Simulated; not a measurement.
Program: an electronic-structure code.

input.yaml

```yaml
accuracy: low
crystal:
  lattice:
    - [-2.939012, -5.090518, 0.0]
    - [4.408518, -2.545259, 0.0]
    - [0.0, 0.0, 5.752397]
  atoms:
    - { symbol: W, position: [0.70145955, 0.45549041, 0.00624506] }
    - { symbol: C, position: [0.46302201, 0.69038332, 0.21899673] }
    - { symbol: W, position: [0.70392351, 0.46521997, 0.48088264] }
    - { symbol: C, position: [0.47967406, 0.60718126, 0.73609696] }
    - { symbol: W, position: [0.47182057, -0.06358683, -0.00611518] }
    - { symbol: C, position: [0.23445128, 0.18023765, 0.21910776] }
    - { symbol: W, position: [0.46573372, -0.0427365, 0.51237624] }
    - { symbol: C, position: [0.20531028, 0.07498045, 0.78921426] }
    - { symbol: W, position: [0.20046725, 0.47648745, -0.02445419] }
    - { symbol: C, position: [-0.06063628, 0.61053829, 0.25493326] }
    - { symbol: W, position: [0.19027281, 0.48844731, 0.48005768] }
    - { symbol: C, position: [-0.07469233, 0.66056652, 0.7599143] }
    - { symbol: W, position: [-0.01103459, -0.03423157, 0.01560472] }
    - { symbol: C, position: [0.69986694, 0.16938321, 0.2834961] }
    - { symbol: W, position: [-0.02994085, 0.00752682, 0.48429573] }
    - { symbol: C, position: [0.73387698, 0.14494886, 0.77751913] }
basis:
  ecutwfc: 420.0
kpoints:
  mp_grid: { grid: [2, 3, 3] }
hamiltonian:
  xc: pbe
  pseudopotentials: { kind: paw, paw: { folder: soft_1 } }
scf:
  occupations: { method: fermi_dirac, width: 0.36 }
  lower_state_search: "off"
  max_iter: 91
md:
  timestep: 0.75
  n_steps: 25
  ensemble: nvt_langevin
  temperature: 3360.0
  initial_velocities: maxwell_boltzmann
  seed: 393577
  friction: 0.02
  temperature_schedule: [{ n_steps: 500, end_temperature: 100.0 }]
```

Run as:

```bash
$ dft run input.yaml --threads 2 --pin off --max-ram 5120MiB --backend cpu --events-out ev --progress --plain --runs-dir out
```

Does this input run?

The input was rejected before any iteration.

```
Error: invalid value for `md.temperature_schedule`: takes 500 steps (the sum of its n_steps), more than the run's md.n_steps: 25 — raise that, or shorten the schedule
```

Run time: the PBE dynamics run behind this (16 atoms in its input) lasted 0.05 s of wall time on 2 threads of Arm Neoverse V2, with a peak memory of 0.084 GiB. The host was shared with other jobs. The program was a development build.
